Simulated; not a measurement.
# CdS (F-43m): calculation of the elastic constants, by script

The task is a calculation of the elastic constants, for CdS (F-43m).

Computed with an electronic-structure code through its Python package. Level of theory: DFT PBE, plane waves, PAW.

## Step 1: Starting point

Symmetry: F-43m, No. 216, cubic system. Conventional cell: a = 5.833 Å, b = 5.833 Å, c = 5.833 Å, α = 90.00°, β = 90.00°, γ = 90.00°. Cd (site symmetry -43m) has 4 S at 2.53 Å as nearest neighbours. Around S (site symmetry -43m) lie 4 Cd at 2.53 Å.

Input file cds.extxyz:

```xyz
2
Lattice="0.0 2.9165 2.9165 2.9165 0.0 2.9165 2.9165 2.9165 0.0" Properties=species:S:1:pos:R:3 pbc="T T T"
Cd    0.00000000    0.00000000    0.00000000
S     1.45825000    1.45825000    1.45825000
```

## Step 2: Script

File elastic_cds.py:

```python
"""Stiffness tensor and moduli of CdS."""

import dft
import numpy as np

FILLING = "fixed"
FUNCTIONAL = "pbe"
KMESH = (7, 7, 7)

crystal = dft.Crystal.from_extxyz("cds.extxyz")

job = crystal.calculation()
job = job.occupations(FILLING)
job = job.functional(FUNCTIONAL)
job = job.kpoints(*KMESH)
out = job.elastic("relaxed_ion", amplitude=0.01).run()
elastic = out.elastic

C = np.asarray(elastic.c_gpa)
for i in range(6):
    for j in range(i, 6):
        if abs(C[i, j]) > 0.05:
            print(f"C{i + 1}{j + 1} = {C[i, j]:.1f} GPa")
print("smallest eigenvalue of C:", round(elastic.stability.min_eigenvalue_gpa, 1), "GPa; stable:", elastic.stability.stable)
# averaged moduli need a positive definite tensor
if elastic.stability.min_eigenvalue_gpa > 0:
    m = elastic.moduli
    anisotropy = 5 * m.g_voigt_gpa / m.g_reuss_gpa + m.k_voigt_gpa / m.k_reuss_gpa - 6
    print(f"Voigt K {m.k_voigt_gpa:.1f} G {m.g_voigt_gpa:.1f}; Reuss K {m.k_reuss_gpa:.1f} G {m.g_reuss_gpa:.1f}; universal anisotropy index {anisotropy:.3f}")
```

## Step 3: The input behind the calls

The package turns the script's settings into the engine's input:

```yaml
crystal:
  lattice:
    - [0.0, 2.9165, 2.9165]
    - [2.9165, 0.0, 2.9165]
    - [2.9165, 2.9165, 0.0]
  atoms:
    - { symbol: Cd, position: [0.0, 0.0, 0.0] }
    - { symbol: S, position: [0.25, 0.25, 0.25] }
kpoints:
  mp_grid:
    grid: [7, 7, 7]
hamiltonian:
  xc: pbe
scf:
  occupations:
    method: fixed
elastic:
  mode: relaxed_ion
  amplitude: 0.01
```

## Step 4: Launch

Launch:

```console
$ python elastic_cds.py
```

Log:

```text
DeckWarning: basis.ecutwfc = 420 eV, auto-derived from the records' recommended cutoffs: set by Cd (normal level)
C11 = 77.2 GPa
C12 = 60.6 GPa
C13 = 60.6 GPa
C22 = 77.2 GPa
C23 = 60.6 GPa
C33 = 77.2 GPa
C44 = 24.1 GPa
C55 = 24.1 GPa
C66 = 24.1 GPa
smallest eigenvalue of C: 16.7 GPa; stable: True
Voigt K 66.1 G 17.8; Reuss K 66.1 G 13.7; universal anisotropy index 1.489
```

(Warnings from the package without file and line.)

Run time: 55 s. Hardware: 1 thread of AMD EPYC 7R13 (Zen 3), shared host; peak memory 0.47 GiB.

Lines on the test bed's own set-up are left out of the output.

A comment line of the script is reworded here; the code is as run.

## Step 5: Size and end state of the run

From the engine's report, whether the script printed it or not:

```csv
item,value
SCF cycles in all,174
k-points solved,20
plane waves,941
bands,17
valence electrons,26
free energy (eV),-9157.80730
Fermi level (eV),6.911
"lowest empty less highest filled level on the mesh, by band count (eV)",1.145
pressure (GPa; positive when compressed),2.85
```

## Step 6: Elastic constants

C in GPa, Voigt order xx yy zz yz xz xy:

```
77.2 60.6 60.6  0.0  0.0  0.0
60.6 77.2 60.6  0.0  0.0  0.0
60.6 60.6 77.2  0.0  0.0  0.0
 0.0  0.0  0.0 24.1  0.0  0.0
 0.0  0.0  0.0  0.0 24.1  0.0
 0.0  0.0  0.0  0.0  0.0 24.1
```

Its eigenvalues (GPa): 16.7, 16.7, 24.1, 24.1, 24.1, 198.4.

## Step 7: Summary of results

| quantity | value |
| --- | --- |
| free energy | -9157.8073 eV (-4578.9036 eV/atom) |
| bulk modulus (Hill) | 66.1 GPa |
| shear modulus (Hill) | 15.8 GPa |
| least eigenvalue of C | 16.7 GPa |

What this shows: C is positive definite: mechanically stable against homogeneous strain. The ratio K/G is 4.20, on the ductile side of Pugh's 1.75. The unstrained cell carries a stress of up to 2.8 GPa, so these aren't the constants at zero pressure. What to keep in mind:
- A positive definite tensor excludes instabilities under uniform strain alone; phonons elsewhere in the zone can still be imaginary.
- The constants belong to the cell that was strained; where it wasn't relaxed first it may be under stress.
